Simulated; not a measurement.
# Ni: substituted relatives

The structure type of Ni is kept and its elements are changed: Ni → Pd; Ni → Pb. Wanted are volume, gap and formation energy of each.

Method: DFT PBEsol, scalar-relativistic, plane waves, PAW.

2 further runs of the same task are left out: 2 set aside as unsound or not needed.

**Experimental background.**

From “Dislocation healing during hydrogen absorption and desorption in palladium”, 2022, arxiv:2204.14071, for a bulk crystal of Pd at 293.15 K: lattice constant a 3.8902 ± 0.0006 Å.

The runs below are set against these values where they give the same quantity.

**1. The starting structure**

Symmetry: Fm-3m, No. 225, cubic system. Conventional cell: a = 3.463 Å, b = 3.463 Å, c = 3.463 Å, α = 90.00°, β = 90.00°, γ = 90.00°. Around Ni (site symmetry m-3m) lie 12 Ni at 2.45 Å.

As a file:

```cif
data_structure
_symmetry_space_group_name_H-M 'P 1'
_symmetry_Int_Tables_number 1
_cell_length_a 2.4488
_cell_length_b 2.4488
_cell_length_c 2.4488
_cell_angle_alpha 60.000
_cell_angle_beta 60.000
_cell_angle_gamma 60.000
_cell_volume 10.38
loop_
_atom_site_label
_atom_site_type_symbol
_atom_site_fract_x
_atom_site_fract_y
_atom_site_fract_z
_atom_site_occupancy
Ni1 Ni 0.00000 0.00000 0.00000 1
```

It is the result of an earlier relaxation at this level (volume 10.38 Å³/atom; gap on the mesh: none (metal), site moments up to 0.7 μB).

**2. Swap Ni → Pd**

The start of Pd: fractional positions of relaxed Ni, cell scaled by 1.080, a guess from tabulated radii.

**3. Quick check of gap, pressure and forces (Pd)**

The input, input.yaml:

```yaml
crystal:
  lattice:
    - [0.0, 1.8696800571, 1.8696800571]
    - [1.8696800571, 0.0, 1.8696800571]
    - [1.8696800571, 1.8696800571, 0.0]
  atoms:
    - { symbol: Pd, position: [0.0, 0.0, 0.0] }
basis:
  ecutwfc: 420
kpoints:
  mp_grid: { grid: [8, 8, 8] }
hamiltonian:
  xc: pbesol
scf:
  occupations: { method: gaussian, width: 0.1 }
output:
  forces: true
  stress: true
  eigenvalues: true
```

The run is started by

```
$ dft run input.yaml --threads 1 --pin off --max-ram 2560MiB --backend cpu --events-out ev --progress --plain --runs-dir out
```

Standard output, shortened:

```text
Warning: RAYON_NUM_THREADS=1 ignored (pool sized by the plan → 1); use --threads N
[...]
Pseudopotentials: kind: paw
Pseudopotential: Pd, paw, valence charge 18, recommended cutoff 420 eV (normal), Pd.paw
Functional definition: PBEsol
[...]
Crystal: 1 atoms, lattice volume = 13.072 Å³
Basis set: ecut = 420 eV, 259 PW (Γ), exchange–correlation on 36×36×36 points (8 copies of the dense FFT grid, shifted against one another)
Bands: 13, of which v1, the nominal top of the filled ones, is band 9 counted from 1 (8 counted from 0)
Symmetry: 48 space group operations
Space group: Fm-3m (ITA 225), of the structure as read, at distance tolerance 2.4e-5 Å
k-points: 29 of 512
[...]
SCF converged after 6 iterations
Free energy (F): -6906.496479 eV
[...]
E sigma→0 (E₀):  -6906.490070 eV
Entropy (-TS):   -0.012817 eV (-12.817 meV/atom)
Fermi energy:    23.217288 eV
[...]
--- Forces (eV/Å), atoms counted from 1 ---
  atom   1  Pd    -0.00000000    -0.00000000     0.00000000
[...]
--- Stress (GPa, compression-positive) ---
       30.348011      -0.000000       0.000000
       -0.000000      30.348011      -0.000000
        0.000000       0.000000      30.348011
  P = ⅓ Tr σ = 30.3480 GPa (303.480 kbar)
--- Band table (eV; the first three rows and the last of 29) ---
  k-point 0: bands = ["-61.3384", "-26.7460", "-26.7460", "-26.7460", "14.8712", "19.6647", "19.6647", "19.6647", "21.6471", "21.6471", "39.9841", "45.3450", "45.3450"]
[...]
```

It took 0.81 s on 1 thread of Oxide Virtual Turin-like (Zen 5), shared host; peak memory 0.28 GiB.

The probe gives pressure 30.3 GPa, largest force 0.00 eV/Å, gap on this mesh none (metal). Stress or forces are large, so a loose relaxation on a coarse mesh comes first.

**4. A loose first relaxation (Pd)**

input.yaml: that of step 3 with these lines changed.

```diff
@@ -10,3 +10,3 @@
 kpoints:
-  mp_grid: { grid: [8, 8, 8] }
+  mp_grid: { grid: [10, 10, 10] }
 hamiltonian:
@@ -19 +19,6 @@
   eigenvalues: true
+relax:
+  adjacent_minimum: "off"
+  f_tol: 0.05
+  max_steps: 60
+  cell: { stress_tol: 0.5 }
```

The run is started by

```
$ dft run input.yaml --threads 1 --pin off --max-ram 2560MiB --backend cpu --events-out ev --progress --plain --runs-dir out
```

Standard output:

```text
Warning: RAYON_NUM_THREADS=1 ignored (pool sized by the plan → 1); use --threads N
Engine: dft, x86_64-unknown-linux-gnu
Pseudopotentials: kind: paw
Pseudopotential: Pd, paw, valence charge 18, recommended cutoff 420 eV (normal), Pd.paw
Functional definition: PBEsol
  exchange = pbesol_x
  correlation = pbesol_c
Crystal: 1 atoms, lattice volume = 13.072 Å³
Basis set: ecut = 420 eV, 259 PW (Γ), exchange–correlation on 36×36×36 points (8 copies of the dense FFT grid, shifted against one another)
Bands: 13, of which v1, the nominal top of the filled ones, is band 9 counted from 1 (8 counted from 0)
Symmetry: 48 space group operations
Space group: Fm-3m (ITA 225), of the structure as read, at distance tolerance 2.4e-5 Å
k-points: 47 of 1000
Non-local potential: Pd, projectors of the file, l = 0: 2, l = 1: 2, l = 2: 2, l = 3: 1
PAW form: soft (Blöchl's): semilocal exchange-correlation on the pseudo side does not see the compensation charge
PAW frozen core: Pd, regenerated for the run's functional, and the local potential with it (the file was generated under x = pbe(κ = 0.804, μ = 0.2195149727645171), c = pbe(β = 0.06672455060314922))
PAW one-centre angular grid: Pd, 590 points (default); XC on 64 Gauss nodes
Initial density: superposition of atomic densities (neutral atoms: chi_scale 0, normalization atom), corrected by the library's trained network
Initial wavefunctions: pseudopotential atomic-orbital guess
Functional: x = pbesol(κ = 0.804, μ = 0.12345679012345678), c = pbesol(β = 0.046)
SCF iter   1: F=—  HF=-6906.546657 eV  |F-HF|=—  |Δ(HF+E_count)|=         —  Δρ=7.72e-3  dr2=5.62e-3  ethr=1.77e-3  ⟨swp⟩=5.0  Hψ=3535  notcnv=0
preconditioner: auto → none  [metal: Δε(μ)=0.055 eV  Ē_g=15.505 eV  σ=0.100 eV  W_gap=0.30  n_scr=0 (ndim 8)  ℏωp=32.5 eV  f_vac=0.000  D(μ)=1.27/eV (n_scr^D=14)]
SCF iter   2: F=—  HF=-6906.545161 eV  |F-HF|=—  |Δ(HF+E_count)|=   1.50e-3  Δρ=2.96e-3  dr2=8.11e-4  ethr=3.12e-5  ⟨swp⟩=2.6  Hψ=1309  notcnv=0
SCF iter   3: F=—  HF=-6906.544929 eV  |F-HF|=—  |Δ(HF+E_count)|=   2.32e-4  Δρ=9.99e-4  dr2=2.16e-5  ethr=4.51e-6  ⟨swp⟩=2.1  Hψ=841  notcnv=0
SCF iter   4: F=—  HF=-6906.544950 eV  |F-HF|=—  |Δ(HF+E_count)|=   2.06e-5  Δρ=4.77e-5  dr2=7.76e-8  ethr=1.20e-7  ⟨swp⟩=2.1  Hψ=756  notcnv=0
iter 5 did not close the SCF: its close was put off for the readings that it lacked (scf_convergence_deferred on its scf_iter line)
SCF iter   5: F=-6906.544950 eV  HF=-6906.544950 eV  |F-HF|=2.86e-9  |Δ(HF+E_count)|=   4.99e-8  Δρ=1.81e-5  dr2=1.14e-8  ethr=4.31e-10  ⟨swp⟩=1.7  Hψ=785  notcnv=0
SCF iter   6: F=-6906.544950 eV  HF=-6906.544950 eV  |F-HF|=3.82e-11  |Δ(HF+E_count)|=   3.28e-9  Δρ=9.47e-7  dr2=4.72e-11  ethr=6.31e-11  ⟨swp⟩=2.0  Hψ=1830  notcnv=0
SCF 1 converged in 6 iterations: F = -6906.544950 eV  dr2 = 4.72e-11
relax step   1: F+E_penalty+E_count = -6906.54494993 eV  Δ(F+E_penalty+E_count) = +0.000e0 eV  max|allowed force component| = 0.000e0 eV/Å  Δτ_max = 0.0000 Å  P = +29.129 GPa  Ω = 13.072 Å³  (6 SCF iters, dr2 threshold 1.00e-7 eV, accepted)
Crystal: 1 atoms, lattice volume = 15.056 Å³
Basis set: ecut = 420 eV, 283 PW (Γ), exchange–correlation on 36×36×36 points (8 copies of the dense FFT grid, shifted against one another)
Initial density: handed on by an earlier stage of this run
Initial wavefunctions: those handed on with the density
iter 1 solved again at ethr=1.07e-4 eV; its pass at ethr=3.10e-3 eV (dr2=1.92e-2 eV) is discarded
SCF iter   1: F=—  HF=-6906.656537 eV  |F-HF|=—  |Δ(HF+E_count)|=         —  Δρ=1.30e-2  dr2=1.95e-2  ethr=1.07e-4  ⟨swp⟩=1.0  Hψ=4329  notcnv=0
preconditioner: auto → none  [metal: Δε(μ)=0.042 eV  Ē_g=14.047 eV  σ=0.100 eV  W_gap=0.23  n_scr=8 (ndim 8)  ℏωp=30.3 eV  f_vac=0.000  D(μ)=1.85/eV (n_scr^D=26)]
SCF iter   2: F=—  HF=-6906.653230 eV  |F-HF|=—  |Δ(HF+E_count)|=   3.31e-3  Δρ=7.77e-3  dr2=3.62e-3  ethr=1.07e-4  ⟨swp⟩=2.1  Hψ=827  notcnv=0
SCF iter   3: F=—  HF=-6906.652546 eV  |F-HF|=—  |Δ(HF+E_count)|=   6.83e-4  Δρ=2.85e-3  dr2=7.90e-4  ethr=2.01e-5  ⟨swp⟩=2.4  Hψ=926  notcnv=0
SCF iter   4: F=—  HF=-6906.652456 eV  |F-HF|=—  |Δ(HF+E_count)|=   8.99e-5  Δρ=1.79e-4  dr2=1.01e-6  ethr=4.39e-6  ⟨swp⟩=1.4  Hψ=700  notcnv=0
SCF iter   5: F=—  HF=-6906.652447 eV  |F-HF|=—  |Δ(HF+E_count)|=   9.75e-6  Δρ=2.36e-5  dr2=4.95e-8  ethr=5.56e-10  ⟨swp⟩=5.6  Hψ=2992  notcnv=0
SCF iter   6: F=-6906.652447 eV  HF=-6906.652447 eV  |F-HF|=1.02e-10  |Δ(HF+E_count)|=   1.20e-8  Δρ=2.54e-6  dr2=2.47e-10  ethr=2.75e-10  ⟨swp⟩=2.2  Hψ=1930  notcnv=0
SCF 2 converged in 6 iterations: F = -6906.652447 eV  dr2 = 2.47e-10
relax step   2: F+E_penalty+E_count = -6906.65244671 eV  Δ(F+E_penalty+E_count) = -1.075e-1 eV  max|allowed force component| = 0.000e0 eV/Å  Δτ_max = 0.0000 Å  P = -6.668 GPa  Ω = 15.056 Å³  energy of the carried Pulay correction = -7.344e-4 eV  (6 SCF iters, dr2 threshold 1.00e-7 eV, accepted)
Crystal: 1 atoms, lattice volume = 14.642 Å³
iter 1 solved again at ethr=6.40e-6 eV; its pass at ethr=3.10e-3 eV (dr2=1.15e-3 eV) is discarded
SCF iter   1: F=—  HF=-6906.663522 eV  |F-HF|=—  |Δ(HF+E_count)|=         —  Δρ=2.84e-3  dr2=9.99e-4  ethr=6.40e-6  ⟨swp⟩=1.5  Hψ=4076  notcnv=0
preconditioner: auto → none  [metal: Δε(μ)=0.044 eV  Ē_g=14.274 eV  σ=0.100 eV  W_gap=0.24  n_scr=8 (ndim 8)  ℏωp=30.7 eV  f_vac=0.000  D(μ)=1.69/eV (n_scr^D=14)]
SCF iter   2: F=—  HF=-6906.663327 eV  |F-HF|=—  |Δ(HF+E_count)|=   1.95e-4  Δρ=1.67e-3  dr2=1.73e-4  ethr=5.55e-6  ⟨swp⟩=2.0  Hψ=828  notcnv=0
SCF iter   3: F=—  HF=-6906.663281 eV  |F-HF|=—  |Δ(HF+E_count)|=   4.61e-5  Δρ=6.29e-4  dr2=2.92e-5  ethr=9.59e-7  ⟨swp⟩=2.4  Hψ=936  notcnv=0
SCF iter   4: F=—  HF=-6906.663280 eV  |F-HF|=—  |Δ(HF+E_count)|=   1.17e-6  Δρ=2.03e-4  dr2=2.83e-6  ethr=1.62e-7  ⟨swp⟩=1.0  Hψ=611  notcnv=0
SCF iter   5: F=-6906.663279 eV  HF=-6906.663279 eV  |F-HF|=1.45e-8  |Δ(HF+E_count)|=   3.05e-7  Δρ=3.31e-5  dr2=7.56e-8  ethr=5.56e-10  ⟨swp⟩=3.0  Hψ=2242  notcnv=0
SCF 3 converged in 5 iterations: F = -6906.663279 eV  dr2 = 7.56e-8
relax step   3: F+E_penalty+E_count = -6906.66327937 eV  Δ(F+E_penalty+E_count) = -1.083e-2 eV  max|allowed force component| = 0.000e0 eV/Å  Δτ_max = 0.0000 Å  P = -1.459 GPa  Ω = 14.642 Å³  energy of the carried Pulay correction = -5.899e-4 eV  (5 SCF iters, dr2 threshold 1.00e-7 eV, accepted)
Crystal: 1 atoms, lattice volume = 14.530 Å³
iter 1 solved again at ethr=3.51e-7 eV; its pass at ethr=3.10e-3 eV (dr2=6.31e-5 eV) is discarded
SCF iter   1: F=—  HF=-6906.663811 eV  |F-HF|=—  |Δ(HF+E_count)|=         —  Δρ=7.88e-4  dr2=7.28e-5  ethr=3.51e-7  ⟨swp⟩=2.1  Hψ=3971  notcnv=0
preconditioner: auto → none  [metal: Δε(μ)=0.045 eV  Ē_g=14.364 eV  σ=0.100 eV  W_gap=0.25  n_scr=8 (ndim 8)  ℏωp=30.8 eV  f_vac=0.000  D(μ)=1.67/eV (n_scr^D=14)]
SCF iter   2: F=—  HF=-6906.663798 eV  |F-HF|=—  |Δ(HF+E_count)|=   1.30e-5  Δρ=4.62e-4  dr2=1.26e-5  ethr=3.51e-7  ⟨swp⟩=2.0  Hψ=833  notcnv=0
SCF iter   3: F=—  HF=-6906.663795 eV  |F-HF|=—  |Δ(HF+E_count)|=   2.91e-6  Δρ=1.74e-4  dr2=2.34e-6  ethr=7.00e-8  ⟨swp⟩=2.5  Hψ=940  notcnv=0
SCF iter   4: F=—  HF=-6906.663795 eV  |F-HF|=—  |Δ(HF+E_count)|=   2.53e-7  Δρ=7.46e-5  dr2=4.10e-7  ethr=1.30e-8  ⟨swp⟩=1.0  Hψ=611  notcnv=0
SCF iter   5: F=-6906.663795 eV  HF=-6906.663795 eV  |F-HF|=4.68e-9  |Δ(HF+E_count)|=   4.89e-8  Δρ=1.62e-5  dr2=1.93e-8  ethr=5.56e-10  ⟨swp⟩=3.7  Hψ=1692  notcnv=0
SCF 4 converged in 5 iterations: F = -6906.663795 eV  dr2 = 1.93e-8
relax step   4: F+E_penalty+E_count = -6906.66379505 eV  Δ(F+E_penalty+E_count) = -5.157e-4 eV  max|allowed force component| = 0.000e0 eV/Å  Δτ_max = 0.0000 Å  P = +0.109 GPa  Ω = 14.530 Å³  energy of the carried Pulay correction = -5.500e-4 eV  (5 SCF iters, dr2 threshold 1.00e-7 eV, accepted)
Basis set: ecut = 420 eV, 283 PW (Γ), exchange–correlation on 40×40×40 points (8 copies of the dense FFT grid, shifted against one another)
Initial wavefunctions: pseudopotential atomic-orbital guess (no wavefunctions were taken with the density)
iter 1 solved again at ethr=1.12e-8 eV; its pass at ethr=3.10e-3 eV (dr2=2.02e-6 eV) is discarded
SCF iter   1: F=—  HF=-6906.664254 eV  |F-HF|=—  |Δ(HF+E_count)|=         —  Δρ=4.39e-4  dr2=7.55e-7  ethr=1.12e-8  ⟨swp⟩=2.7  Hψ=4993  notcnv=0
preconditioner: auto → none  [metal: Δε(μ)=0.045 eV  Ē_g=14.366 eV  σ=0.100 eV  W_gap=0.25  n_scr=8 (ndim 8)  ℏωp=30.8 eV  f_vac=0.000  D(μ)=1.67/eV (n_scr^D=14)]
SCF iter   2: F=—  HF=-6906.664268 eV  |F-HF|=—  |Δ(HF+E_count)|=   1.35e-5  Δρ=2.19e-4  dr2=1.97e-7  ethr=4.20e-9  ⟨swp⟩=1.0  Hψ=611  notcnv=0
SCF iter   3: F=—  HF=-6906.664272 eV  |F-HF|=—  |Δ(HF+E_count)|=   4.51e-6  Δρ=2.84e-5  dr2=8.92e-8  ethr=1.10e-9  ⟨swp⟩=2.2  Hψ=859  notcnv=0
SCF iter   4: F=-6906.664272 eV  HF=-6906.664272 eV  |F-HF|=1.82e-11  |Δ(HF+E_count)|=   1.96e-8  Δρ=9.41e-7  dr2=3.91e-11  ethr=5.56e-12  ⟨swp⟩=3.4  Hψ=2451  notcnv=0
SCF 5 converged in 4 iterations: F = -6906.664272 eV  dr2 = 3.91e-11
relax step   5: F+E_penalty+E_count = -6906.66427248 eV  Δ(F+E_penalty+E_count) = -4.774e-4 eV  max|allowed force component| = 0.000e0 eV/Å  Δτ_max = 0.0000 Å  P = +0.146 GPa  Ω = 14.530 Å³  stress off target by 1.46e-1 GPa  SCF on the basis re-selected at this cell (its energy is not comparable with the rows above)  (4 SCF iters)
basis re-selected at this cell: Δ(F+E_penalty+E_count) = -4.774e-4 eV, ΔP = +0.037 GPa vs the last step (what re-selecting the basis moved, of the pressure what is left beyond the Pulay correction that the steps carried, after the strain that the cell walked since its last selection, with what the two solves' SCF thresholds leave and, on support functions, any second-order correction that the steps lacked; it is no measure of the basis error at this ecutwfc). The dense FFT grid was sized anew with the basis: this SCF ran on 20×20×20 points, the steps before it on 18×18×18, so part of this shift can come from that change (see relax.cell in the input reference). This SCF's stress stands 1.46e-1 GPa from its target on what of the cell is left free (relax.cell.stress_tol is 5.00e-1 GPa) and its largest allowed force component is 0.00e0 eV/Å (relax.f_tol is 5.00e-2 eV/Å): within both
SCF converged after 4 iterations
Free energy (F): -6906.664272 eV
Harris-Foulkes:  -6906.664272 eV  (|F-HF|=1.82e-11)
Internal energy: -6906.655930 eV  (E = F + TS)
E sigma→0 (E₀):  -6906.660101 eV
Entropy (-TS):   -0.008343 eV (-8.343 meV/atom)
Fermi energy:    20.083573 eV
--- Per-component energies (eV) ---
  E_band       = -132.763278
  E_kinetic    = 513.707776
  E_local      = -1727.488802  (includes V_loc(G=0)·N_el)
  E_nonlocal   = 219.208472
  E_hartree    = 701.356992
  E_xc         = -167.842072
  E_vxc        = -211.388176  (∫ρ·V_xc dr)
  E_paw        = -3684.782043  (= ΣΔE_a)
  E_vpaw       = -329.516525  (= ΣTr[D̂ρ^β])
  E_aug_tail   = 0.000241  (compensation charges beyond the density's cutoff)
  E_ewald      = -2761.119019
  E_core_change = 0.302524  (= ΣΔE_core)
  E_smearing   = -0.008343  (= −TS)
  E_closure    = -0.000000  (closes the sum)
  Σ components = -6906.664272   (vs F -6906.664272, Δ=0.00e0)
--- Forces (eV/Å), atoms counted from 1 ---
  atom   1  Pd    -0.00000000    -0.00000000    -0.00000000
  max |Σ_I F_I| component: 3.29e-32 eV/Å
--- Stress (GPa, compression-positive) ---
        0.146025      -0.000000      -0.000000
       -0.000000       0.146025      -0.000000
       -0.000000      -0.000000       0.146025
  P = ⅓ Tr σ = 0.1460 GPa (1.460 kbar)
--- Band table (eV; the first three rows and the last of 47) ---
  k-point 0: bands = ["-64.0496", "-29.5543", "-29.5543", "-29.5543", "12.6897", "17.1401", "17.1401", "17.1401", "18.8135", "18.8135", "37.0007", "41.7819", "41.7819"]
  k-point 1: bands = ["-64.0440", "-29.5969", "-29.5603", "-29.5603", "13.0529", "17.0165", "17.2617", "17.2617", "18.7596", "18.7596", "37.3631", "39.8877", "42.2118"]
  k-point 2: bands = ["-64.0293", "-29.7077", "-29.5761", "-29.5761", "13.9693", "16.8885", "17.4479", "17.4479", "18.7918", "18.7918", "36.3086", "38.2534", "43.2637"]
  k-point 46: bands = ["-63.9713", "-29.8826", "-29.8052", "-29.7210", "15.4556", "15.9439", "17.3148", "18.8710", "20.3791", "27.6130", "30.2838", "30.4887", "31.8218"]
--- Relaxed structure (4 steps of the walk, 4 accepted, 1 SCFs on fresh bases) ---
  F+E_penalty+E_count = -6906.66427248 eV   max|allowed force component| = 0.000e0 eV/Å   (the final SCF, on the basis selected at the relaxed cell)
  cell:  # Å, volume = 14.5299 Å³
    - [-6.114446439474709e-34, 1.93676963101611, 1.93676963101611]
    - [1.93676963101611, 1.082766556990313e-34, 1.93676963101611]
    - [1.93676963101611, 1.93676963101611, 3.120915370148549e-34]
  atoms:
    - { symbol: Pd, position: [0.0, 0.0, 0.0] }
```

Wall time 3.3 s (1 thread of Oxide Virtual Turin-like (Zen 5), shared host); peak memory 0.32 GiB.

Step by step:

| step | energy from step 1 (eV/cell) | largest force component (eV/Å) | pressure (GPa) | volume (Å³) |
| --- | --- | --- | --- | --- |
| 1 | 0.0000 | 0.0000 | 29.13 | 13.07 |
| 2 | -0.1075 | 0.0000 | -6.67 | 15.06 |
| 3 | -0.1183 | 0.0000 | -1.46 | 14.64 |
| 4 | -0.1188 | 0.0000 | 0.11 | 14.53 |
| 5 | -0.1193 | 0.0000 | 0.15 | 14.53 |

Step 1 is the start. Step 5 repeats the geometry before it on a plane-wave basis chosen anew for that cell, so its energy need not be comparable with the rows above.

Lengths and angles in the start's conventional setting:

|  | before | after | change |
| --- | --- | --- | --- |
| a (Å) | 3.739 | 3.874 | +3.6 % |
| b (Å) | 3.739 | 3.874 | +3.6 % |
| c (Å) | 3.739 | 3.874 | +3.6 % |
| volume (Å³/atom) | 13.07 | 14.53 | +11.2 % |
| shortest distance (Å) | 2.644 | 2.739 | +3.6 % |
| space group (0.01 Å) | Fm-3m | Fm-3m | same |

Forces and stress were held to the start's 48 operations: a distortion of lower symmetry was not tested.

[end of part 1 of 3]
